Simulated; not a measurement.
**CH₄Cl₃NSn: one molecule under many settings**

How do the results and run time of CH₄Cl₃NSn respond when the settings are drawn wide?

Computed with an electronic-structure code, Gaussian basis. Level: the settings change from run to run.

## 1. The geometry

The geometry comes from an earlier relaxation with PBE0-D4 in a triple-zeta def2 set; it is a stationary point, not always the lowest conformer. Sn takes a core potential in def2 sets; no spin-orbit term is included.

SMILES `C[NH][Sn]([Cl])([Cl])[Cl]`, 10 atoms, charge 0, spin multiplicity 1.

Atoms are counted from 1 here; the program's logs count them from 0.

Bond lengths: C1–N2 1.458 Å, C1–H7 1.096 Å, C1–H8 1.092 Å, C1–H9 1.093 Å, N2–Sn3 1.992 Å, N2–H10 1.012 Å, Sn3–Cl4 2.314 Å, Sn3–Cl5 2.297 Å, Sn3–Cl6 2.298 Å. Angles: N2–C1–H7 114.5°, N2–C1–H8 109.6°, N2–C1–H9 109.0°, H7–C1–H8 108.1°, H7–C1–H9 108.3°, H8–C1–H9 107.0°, C1–N2–Sn3 118.7°, C1–N2–H10 112.2°, Sn3–N2–H10 111.3°, N2–Sn3–Cl4 114.9°, N2–Sn3–Cl5 108.6°, N2–Sn3–Cl6 108.3°, Cl4–Sn3–Cl5 108.2°, Cl4–Sn3–Cl6 106.3°, Cl5–Sn3–Cl6 110.5°.

As a file:

```mol
CH4Cl3NSn
  3D, bonds by distance, orders not assigned

 10  9  0  0  0  0  0  0  0  0999 V2000
    0.3040   -1.0153    1.1340 C   0  0
    0.7656    0.1477    0.3860 N   0  0
   -0.4328    0.9288   -1.0005 Sn  0  0
   -1.1822   -0.5687   -2.5976 Cl  0  0
    0.6924    2.6198   -2.0732 Cl  0  0
   -2.3080    1.7483    0.0439 Cl  0  0
    0.2501   -1.9408    0.5491 H   0  0
   -0.6875   -0.8156    1.5463 H   0  0
    0.9746   -1.1831    1.9810 H   0  0
    1.7071    0.0277    0.0340 H   0  0
  1  2  8  0
  2  3  8  0
  3  4  8  0
  3  5  8  0
  3  6  8  0
  1  7  8  0
  1  8  8  0
  1  9  8  0
  2 10  8  0
M  END
```

## 2. PBE0-DH/ANO-RCC-VTZP

This run has finite nuclei, high accuracy.

Contents of in.yaml:

```yaml
crystal:
  periodic: [false, false, false]
  atoms:
    - {symbol: C, position_ang: [0.304012, -1.015275, 1.134035]}
    - {symbol: N, position_ang: [0.765563, 0.147653, 0.386040]}
    - {symbol: Sn, position_ang: [-0.432827, 0.928790, -1.000474]}
    - {symbol: Cl, position_ang: [-1.182170, -0.568735, -2.597583]}
    - {symbol: Cl, position_ang: [0.692372, 2.619793, -2.073241]}
    - {symbol: Cl, position_ang: [-2.308013, 1.748328, 0.043872]}
    - {symbol: H, position_ang: [0.250121, -1.940810, 0.549119]}
    - {symbol: H, position_ang: [-0.687504, -0.815557, 1.546305]}
    - {symbol: H, position_ang: [0.974594, -1.183051, 1.980959]}
    - {symbol: H, position_ang: [1.707051, 0.027665, 0.033970]}
basis:
  gaussian: {orbitals: ANO-RCC-VTZP, nuclear_model: gaussian}
hamiltonian: {xc: {name: PBE0-DH}}
accuracy: high
```

Command:

```
dft run in.yaml --threads 4 --pin off --events-out ev --progress --plain --max-ram 11315MiB
```

The program printed:

```text
Functional definition: PBE0-DH
  name "PBE0-DH"
  cite "Brémond & Adamo, J. Chem. Phys. 135, 024106 (2011) doi:10.1063/1.3604569"
  cite "Perdew, Burke & Ernzerhof, Phys. Rev. Lett. 77, 3865 (1996) doi:10.1103/PhysRevLett.77.3865"
  parameter a = 1/2
  parameter c = 1/8
  exchange = (1 - a)*pbe_x + a*exact_x
  correlation = (1 - c)*pbe_c + c*(mp2_os + mp2_ss)
5316 factors; integrals over basis functions are off by at most 4.9e-9 eV
mean field evaluation 1: about -208308.0658 eV, gradient 5.2e1 eV
mean field evaluation 2: about -208308.4196 eV, gradient 5.1e1 eV
mean field evaluation 4: about -208313.8440 eV, gradient 7.9e0 eV
mean field evaluation 8: about -208313.9829 eV, gradient 8.1e-1 eV
mean field evaluation 16: about -208313.9840 eV, gradient 4.8e-4 eV
mean field -208313.98404572 eV, -7655.3977133903 hartree, gradient 8.9e-8 eV, S^2 0.000000; 0 other end points of the search recorded, 0 dependent functions left out
35 core orbitals not correlated: weight in the atoms' cores, before any rotation towards them, 1.000 or more for the frozen orbitals, at most 0.000 for the correlated occupied ones
reference -208313.98404985 eV, -7655.3977135422 hartree; 24, 24 occupied and 227, 227 virtual orbitals, 5316 factors
second order -48.56323007 eV of doubles, -0.00000000 eV of singles
Total energy: -208320.05445361 eV, -7655.6207967656 hartree
Relativity: scalar
```

It took 1.8 min on 4 threads of Intel Xeon 6975P-C, shared host; peak memory 3.5 GiB.

## 3. wPBEh/def2-mTZVP

Set apart from the defaults: charge -1, multiplicity 2, relativity set to scalar.

in.yaml: that of step 2 with these lines changed.

```diff
@@ -14,4 +14,6 @@
 basis:
-  gaussian: {orbitals: ANO-RCC-VTZP, nuclear_model: gaussian}
-hamiltonian: {xc: {name: PBE0-DH}}
-accuracy: high
+  gaussian: {orbitals: def2-mTZVP}
+total_charge: -1
+magnetization: {spin_polarized: true, initial_magnetization: 1}
+hamiltonian: {xc: {name: wPBEh}, pseudopotentials: {relativity: scalar}}
+output: {forces: true}
```

The command is unchanged.

The program printed (excerpt; [...] marks lines left out):

```text
Functional definition: wPBEh
  name "wPBEh"
  cite "Heyd, Scuseria & Ernzerhof, J. Chem. Phys. 118, 8207 (2003) doi:10.1063/1.1564060"
  cite "Krukau, Vydrov, Izmaylov & Scuseria, J. Chem. Phys. 125, 224106 (2006) doi:10.1063/1.2404663"
  cite "Heyd & Scuseria, J. Chem. Phys. 120, 7274 (2004) doi:10.1063/1.1668634"
  cite "Ernzerhof & Perdew, J. Chem. Phys. 109, 3313 (1998) doi:10.1063/1.476928"
  cite "Perdew, Burke & Ernzerhof, Phys. Rev. Lett. 77, 3865 (1996) doi:10.1103/PhysRevLett.77.3865"
  parent pbe
[...]
1463 factors; integrals over basis functions are off by at most 9.7e-4 eV
123 factors; integrals over basis functions are off by at most 2.7e-7 eV
[...]
mean field -46087.24841105 eV, -1693.6751400473 hartree, gradient 6.4e-5 eV, S^2 0.752134; 0 other end points of the search recorded, 0 dependent functions left out
[...]
Relativity: scalar
Atom 0 at     0.304012    -1.015275     1.134035 Å, force     0.452467     0.358725    -0.069193 eV/Å
Atom 1 at     0.765563     0.147653     0.386040 Å, force     1.001038    -0.850074     1.690096 eV/Å
Atom 2 at    -0.432827     0.928790    -1.000474 Å, force     0.158466    -0.128440     0.085052 eV/Å
Atom 3 at    -1.182170    -0.568735    -2.597583 Å, force    -0.971467    -2.298302    -2.162949 eV/Å
Atom 4 at     0.692372     2.619793    -2.073241 Å, force     1.822198     2.382981    -1.381763 eV/Å
Atom 5 at    -2.308013     1.748328     0.043872 Å, force    -2.544123     1.058957     1.680982 eV/Å
Atom 6 at     0.250121    -1.940810     0.549119 Å, force    -0.061873    -0.163006    -0.017075 eV/Å
Atom 7 at    -0.687504    -0.815557     1.546305 Å, force    -0.057963     0.001251    -0.034398 eV/Å
Atom 8 at     0.974594    -1.183051     1.980959 Å, force    -0.028843    -0.197756     0.178949 eV/Å
Atom 9 at     1.707051     0.027665     0.033970 Å, force     0.230101    -0.164335     0.030300 eV/Å
Dipole moment:     0.386643    -0.416792     0.388769 e Å
```

Run time: 3.6 s. Hardware: 4 threads of Intel Xeon 6975P-C, shared host; peak memory 0.71 GiB.

Largest force 3.303 eV/Å, ⟨S²⟩ 0.752.

## 4. LC-wPBE/def2-mTZVPP

This run has charge -1, multiplicity 2.

in.yaml: that of step 3 with these lines changed.

```diff
@@ -14,6 +14,6 @@
 basis:
-  gaussian: {orbitals: def2-mTZVP}
+  gaussian: {orbitals: def2-mTZVPP}
 total_charge: -1
 magnetization: {spin_polarized: true, initial_magnetization: 1}
-hamiltonian: {xc: {name: wPBEh}, pseudopotentials: {relativity: scalar}}
+hamiltonian: {xc: {name: LC-wPBE}}
 output: {forces: true}
```

Same command.

The program printed (excerpt; [...] marks lines left out):

```text
Functional definition: LC-wPBE
  name "LC-wPBE"
  cite "Vydrov & Scuseria, J. Chem. Phys. 125, 234109 (2006) doi:10.1063/1.2409292"
  cite "Heyd & Scuseria, J. Chem. Phys. 120, 7274 (2004) doi:10.1063/1.1668634"
  cite "Ernzerhof & Perdew, J. Chem. Phys. 109, 3313 (1998) doi:10.1063/1.476928"
  cite "Perdew, Burke & Ernzerhof, Phys. Rev. Lett. 77, 3865 (1996) doi:10.1103/PhysRevLett.77.3865"
  parent pbe
[...]
1733 factors; their error is unknown
581 factors; integrals over basis functions are off by at most 2.2e-5 eV
[...]
mean field -45986.66665138 eV, -1689.9788285560 hartree, gradient 5.4e-5 eV, S^2 0.756063; 0 other end points of the search recorded, 0 dependent functions left out
[...]
reference -45986.66665139 eV, -1689.9788285563 hartree; 46, 45 occupied and 134, 135 virtual orbitals, 1733 factors
Total energy: -45986.66665139 eV, -1689.9788285563 hartree
Atom 0 at     0.304012    -1.015275     1.134035 Å, force     0.411576     0.314733    -0.021277 eV/Å
Atom 1 at     0.765563     0.147653     0.386040 Å, force     0.956945    -0.826209     1.335632 eV/Å
Atom 2 at    -0.432827     0.928790    -1.000474 Å, force     0.182523    -0.121260     0.180845 eV/Å
Atom 3 at    -1.182170    -0.568735    -2.597583 Å, force    -0.907461    -2.329987    -2.068848 eV/Å
Atom 4 at     0.692372     2.619793    -2.073241 Å, force     1.855559     2.314037    -1.287291 eV/Å
Atom 5 at    -2.308013     1.748328     0.043872 Å, force    -2.408320     0.984836     1.697969 eV/Å
Atom 6 at     0.250121    -1.940810     0.549119 Å, force    -0.036366    -0.059935    -0.034130 eV/Å
Atom 7 at    -0.687504    -0.815557     1.546305 Å, force    -0.045488     0.007566    -0.034389 eV/Å
Atom 8 at     0.974594    -1.183051     1.980959 Å, force    -0.044238    -0.172114     0.139547 eV/Å
Atom 9 at     1.707051     0.027665     0.033970 Å, force     0.035270    -0.111666     0.091942 eV/Å
Dipole moment:     0.418288    -0.444218     0.435311 e Å
```

It took 3.5 s on 4 threads of Intel Xeon 6975P-C, shared host; peak memory 0.61 GiB.

Largest force 3.245 eV/Å, ⟨S²⟩ 0.756.

## 5. wB97X-V/STO-3G

Options: relativity set to none.

in.yaml: that of step 4 with these lines changed.

```diff
@@ -14,6 +14,3 @@
 basis:
-  gaussian: {orbitals: def2-mTZVPP}
-total_charge: -1
-magnetization: {spin_polarized: true, initial_magnetization: 1}
-hamiltonian: {xc: {name: LC-wPBE}}
-output: {forces: true}
+  gaussian: {orbitals: STO-3G}
+hamiltonian: {xc: {name: wB97X-V}, pseudopotentials: {relativity: none}}
```

Launched as before.

The program printed (excerpt; [...] marks lines left out):

```text
Functional definition: wB97X-V
  name "wB97X-V"
  cite "Mardirossian & Head-Gordon, Phys. Chem. Chem. Phys. 16, 9904 (2014) doi:10.1039/C3CP54374A"
  cite "Becke, J. Chem. Phys. 107, 8554 (1997) doi:10.1063/1.475007"
  cite "Vydrov & Van Voorhis, J. Chem. Phys. 133, 244103 (2010) doi:10.1063/1.3521275"
[...]
      + integral(e_c_pw_opposite_spin*poly(b97_u_opposite, cos0, cos1)) + vv10(b, c)
851 factors; integrals over basis functions are off by at most 2.8e-5 eV
223 factors; integrals over basis functions are off by at most 1.2e-6 eV
[...]
mean field -202037.59321627 eV, -7424.7446046986 hartree, gradient 1.0e-5 eV, S^2 0.000000; 0 other end points of the search recorded, 0 dependent functions left out
reference -202037.59321507 eV, -7424.7446046544 hartree; 59, 59 occupied and 9, 9 virtual orbitals, 851 factors
Total energy: -202037.59321507 eV, -7424.7446046544 hartree
```

Run time: 1.8 s. Hardware: 4 threads of Intel Xeon 6975P-C, shared host; peak memory 0.33 GiB.

## 6. BLYP/def2-TZVPD

Set apart from the defaults: multiplicity 3, high accuracy, the search for lower states set to light.

in.yaml: that of step 5 with these lines changed.

```diff
@@ -14,3 +14,7 @@
 basis:
-  gaussian: {orbitals: STO-3G}
-hamiltonian: {xc: {name: wB97X-V}, pseudopotentials: {relativity: none}}
+  gaussian: {orbitals: def2-TZVPD}
+magnetization: {spin_polarized: true, initial_magnetization: 2}
+hamiltonian: {xc: {name: BLYP}}
+accuracy: high
+scf: {lower_state_search: light}
+output: {forces: true}
```

Same command.

The program printed (excerpt; [...] marks lines left out):

```text
Functional definition: BLYP
  name "BLYP"
  cite "Becke, Phys. Rev. A 38, 3098 (1988) doi:10.1103/PhysRevA.38.3098"
  cite "Lee, Yang & Parr, Phys. Rev. B 37, 785 (1988) doi:10.1103/PhysRevB.37.785"
[...]
4979 factors; integrals over basis functions are off by at most 5.8e-9 eV
[...]
mean field -45991.27693420 eV, -1690.1482533246 hartree, gradient 4.2e-8 eV, S^2 2.003608; 10 other end points of the search recorded, 0 dependent functions left out
[...]
reference -45991.27699453 eV, -1690.1482555416 hartree; 46, 44 occupied and 258, 260 virtual orbitals, 4979 factors
Total energy: -45991.27699453 eV, -1690.1482555416 hartree
Atom 0 at     0.304012    -1.015275     1.134035 Å, force     0.041029     0.608704     0.954256 eV/Å
Atom 1 at     0.765563     0.147653     0.386040 Å, force     1.669130    -2.604097     2.531431 eV/Å
Atom 2 at    -0.432827     0.928790    -1.000474 Å, force    -1.544515     1.639406    -1.681160 eV/Å
Atom 3 at    -1.182170    -0.568735    -2.597583 Å, force    -0.844432    -2.107568    -1.945634 eV/Å
Atom 4 at     0.692372     2.619793    -2.073241 Å, force     1.423960     1.909108    -1.089069 eV/Å
Atom 5 at    -2.308013     1.748328     0.043872 Å, force    -2.082126     0.909111     1.378069 eV/Å
Atom 6 at     0.250121    -1.940810     0.549119 Å, force     0.199194    -0.119359    -0.311718 eV/Å
Atom 7 at    -0.687504    -0.815557     1.546305 Å, force    -0.219945     0.046094    -0.115201 eV/Å
Atom 8 at     0.974594    -1.183051     1.980959 Å, force     0.263590    -0.268856     0.114742 eV/Å
Atom 9 at     1.707051     0.027665     0.033970 Å, force     1.094116    -0.012541     0.164283 eV/Å
Dipole moment:     0.710470    -0.858762     0.892170 e Å
```

Run time: 44 s. Hardware: 4 threads of Intel Xeon 6975P-C, shared host; peak memory 3.2 GiB.

Largest force 3.997 eV/Å, dipole 6.86 D, ⟨S²⟩ 2.004.

## 7. LC-wPBE/def2-SVP

Options: unrestricted orbitals.

in.yaml: that of step 6 with these lines changed.

```diff
@@ -14,7 +14,4 @@
 basis:
-  gaussian: {orbitals: def2-TZVPD}
-magnetization: {spin_polarized: true, initial_magnetization: 2}
-hamiltonian: {xc: {name: BLYP}}
-accuracy: high
-scf: {lower_state_search: light}
-output: {forces: true}
+  gaussian: {orbitals: def2-SVP}
+magnetization: {spin_polarized: true, initial_magnetization: 0}
+hamiltonian: {xc: {name: LC-wPBE}}
```

Same command.

The program printed (excerpt; [...] marks lines left out):

```text
Functional definition: LC-wPBE
  name "LC-wPBE"
  cite "Vydrov & Scuseria, J. Chem. Phys. 125, 234109 (2006) doi:10.1063/1.2409292"
  cite "Heyd & Scuseria, J. Chem. Phys. 120, 7274 (2004) doi:10.1063/1.1668634"
  cite "Ernzerhof & Perdew, J. Chem. Phys. 109, 3313 (1998) doi:10.1063/1.476928"
  cite "Perdew, Burke & Ernzerhof, Phys. Rev. Lett. 77, 3865 (1996) doi:10.1103/PhysRevLett.77.3865"
  parent pbe
[...]
1438 factors; their error is unknown
432 factors; integrals over basis functions are off by at most 1.6e-5 eV
[...]
mean field -45970.44175219 eV, -1689.3825745085 hartree, gradient 6.3e-5 eV, S^2 0.000000; 0 other end points of the search recorded, 0 dependent functions left out
reference -45970.44175220 eV, -1689.3825745088 hartree; 45, 45 occupied and 83, 83 virtual orbitals, 1438 factors
Total energy: -45970.44175220 eV, -1689.3825745088 hartree
```

It took 1.6 s on 4 threads of Intel Xeon 6975P-C, shared host; peak memory 0.37 GiB.

⟨S²⟩ 0.000.

## 8. PBE-QIDH/def2-TZVPP

This run has charge +1, multiplicity 2.

in.yaml: that of step 7 with these lines changed.

```diff
@@ -14,4 +14,6 @@
 basis:
-  gaussian: {orbitals: def2-SVP}
-magnetization: {spin_polarized: true, initial_magnetization: 0}
-hamiltonian: {xc: {name: LC-wPBE}}
+  gaussian: {orbitals: def2-TZVPP}
+total_charge: 1
+magnetization: {spin_polarized: true, initial_magnetization: 1}
+hamiltonian: {xc: {name: PBE-QIDH}}
+output: {forces: true}
```

Launched as before.

The program printed (excerpt; [...] marks lines left out):

```text
Functional definition: PBE-QIDH
  name "PBE-QIDH"
  cite "Brémond, Sancho-García, Pérez-Jiménez & Adamo, J. Chem. Phys. 141, 031101 (2014) doi:10.1063/1.4890314"
  cite "Perdew, Burke & Ernzerhof, Phys. Rev. Lett. 77, 3865 (1996) doi:10.1103/PhysRevLett.77.3865"
[...]
1902 factors; integrals over basis functions are off by at most 1.0e-3 eV
[...]
mean field -45948.05160871 eV, -1688.5597519119 hartree, gradient 6.2e-6 eV, S^2 0.759904; 1 other end points of the search recorded, 0 dependent functions left out
21 core orbitals not correlated: weight in the atoms' cores, before any rotation towards them, 1.000 or more for the frozen orbitals, at most 0.000 for the correlated occupied ones
reference -45948.05162328 eV, -1688.5597524475 hartree; 24, 23 occupied and 249, 250 virtual orbitals, 1902 factors
second order -37.19360759 eV of doubles, -0.00000000 eV of singles
[...]
Atom 0 at     0.304012    -1.015275     1.134035 Å, force    -0.187703     1.183895     1.292245 eV/Å
Atom 1 at     0.765563     0.147653     0.386040 Å, force     0.499118    -3.078298     0.432607 eV/Å
Atom 2 at    -0.432827     0.928790    -1.000474 Å, force    -2.867642     2.395916    -2.741259 eV/Å
Atom 3 at    -1.182170    -0.568735    -2.597583 Å, force     0.652861     0.358089     0.976620 eV/Å
Atom 4 at     0.692372     2.619793    -2.073241 Å, force    -0.185484    -0.784323     0.593525 eV/Å
Atom 5 at    -2.308013     1.748328     0.043872 Å, force     0.843063    -0.437224    -0.133361 eV/Å
Atom 6 at     0.250121    -1.940810     0.549119 Å, force     0.332330     0.243798    -0.419570 eV/Å
Atom 7 at    -0.687504    -0.815557     1.546305 Å, force     0.115355     0.011090    -0.275694 eV/Å
Atom 8 at     0.974594    -1.183051     1.980959 Å, force     0.130828    -0.132473    -0.257494 eV/Å
Atom 9 at     1.707051     0.027665     0.033970 Å, force     0.667273     0.239530     0.532382 eV/Å
Dipole moment:     0.985305    -1.053774     1.144326 e Å
```

It took 32 s on 4 threads of Intel Xeon 6975P-C, shared host; peak memory 1.6 GiB.

Largest force 4.634 eV/Å, ⟨S²⟩ 0.760.

## 9. wB97M-V/def2-mTZVP

Set apart from the defaults: multiplicity 3, restricted open-shell orbitals, atoms shaken by 0.08 Å, a grid of angular degree 23.

Contents of in.yaml:

```yaml
crystal:
  periodic: [false, false, false]
  atoms:
    - {symbol: C, position_ang: [0.244244, -0.984836, 1.065049]}
    - {symbol: N, position_ang: [0.697883, 0.211930, 0.348888]}
    - {symbol: Sn, position_ang: [-0.598305, 0.878622, -0.999847]}
    - {symbol: Cl, position_ang: [-1.140579, -0.641133, -2.669257]}
    - {symbol: Cl, position_ang: [0.605685, 2.605319, -2.084545]}
    - {symbol: Cl, position_ang: [-2.352983, 1.736068, 0.119754]}
    - {symbol: H, position_ang: [0.263510, -2.025946, 0.456236]}
    - {symbol: H, position_ang: [-0.621081, -0.794525, 1.599179]}
    - {symbol: H, position_ang: [1.073115, -1.061405, 2.064347]}
    - {symbol: H, position_ang: [1.709510, 0.105809, -0.005220]}
basis:
  gaussian: {orbitals: def2-mTZVP, final_grid: {core_spheres: 8, valence_spheres: 7, degree: 23}}
magnetization: {spin_polarized: false, initial_magnetization: 2}
hamiltonian: {xc: {name: wB97M-V}}
```

Launched as before.

The program printed (excerpt; [...] marks lines left out):

```text
Functional definition: wB97M-V
  name "wB97M-V"
  cite "Mardirossian & Head-Gordon, J. Chem. Phys. 144, 214110 (2016) doi:10.1063/1.4952647"
  cite "Becke, J. Chem. Phys. 107, 8554 (1997) doi:10.1063/1.475007"
  cite "Vydrov & Van Voorhis, J. Chem. Phys. 133, 244103 (2010) doi:10.1063/1.3521275"
  # Of w^i u^j: cxij and so on, Table III.
[...]
  gx(w, u) = 1 - cx + cx01*u + cx10*w
  gss(w, u) = css00 + css04*u^4 + css10*w + css20*w^2 + css43*w^4*u^3
  gos(w, u) = cos00 + cos10*w + (cos20 + cos21*u)*w^2 + (cos60 + cos61*u)*w^6
[...]
      + integral(e_c_pw_mod_opposite_spin*gos(b97_w_opposite, b97_u_opposite)) + vv10(b, c)
1463 factors; integrals over basis functions are off by at most 9.9e-4 eV
386 factors; integrals over basis functions are off by at most 7.0e-6 eV
[...]
mean field -45987.50963667 eV, -1690.0098076939 hartree, gradient 6.5e-5 eV, S^2 2.000000; 0 other end points of the search recorded, 0 dependent functions left out
reference -45987.50969876 eV, -1690.0098099759 hartree; 46, 44 occupied and 106, 108 virtual orbitals, 1463 factors
Total energy: -45987.50969876 eV, -1690.0098099759 hartree
```

Run time: 5.5 s. Hardware: 4 threads of Intel Xeon 6975P-C, shared host; peak memory 0.9 GiB.

## 10. The runs in one table

```csv
level,charge,multiplicity,geometry,functions,energy (eV),time
PBE0-DH/ANO-RCC-VTZP,0,1,relaxed,286,-208320.054,1.8 min
wPBEh/def2-mTZVP,-1,2,relaxed,152,-46087.248,3.6 s
LC-wPBE/def2-mTZVPP,-1,2,relaxed,180,-45986.667,3.5 s
wB97X-V/STO-3G,0,1,relaxed,68,-202037.593,1.8 s
BLYP/def2-TZVPD,0,3,relaxed,304,-45991.277,44 s
LC-wPBE/def2-SVP,0,1,relaxed,128,-45970.442,1.6 s
PBE-QIDH/def2-TZVPP,1,2,relaxed,294,-45960.449,32 s
wB97M-V/def2-mTZVP,0,3,shaken,152,-45987.510,5.5 s
```

## 11. Summary of results

| quantity | value |
| --- | --- |
| runs | 8 |
| quickest | LC-wPBE/def2-SVP, 1.6 s |
| slowest | PBE0-DH/ANO-RCC-VTZP, 1.8 min |
| spread of total energies, same state and geometry | 162349.6 eV |

In words: PBE0-DH/ANO-RCC-VTZP took 64 times as long as LC-wPBE/def2-SVP. The jobs differ in tasks and options as well as level. The totals spread over 162350 eV; they can't be compared across methods or bases. Some of these runs are scalar-relativistic and others not, which shifts the totals of all-electron atoms past neon by eV; core potentials, where a basis has them, take the core out of the total altogether.
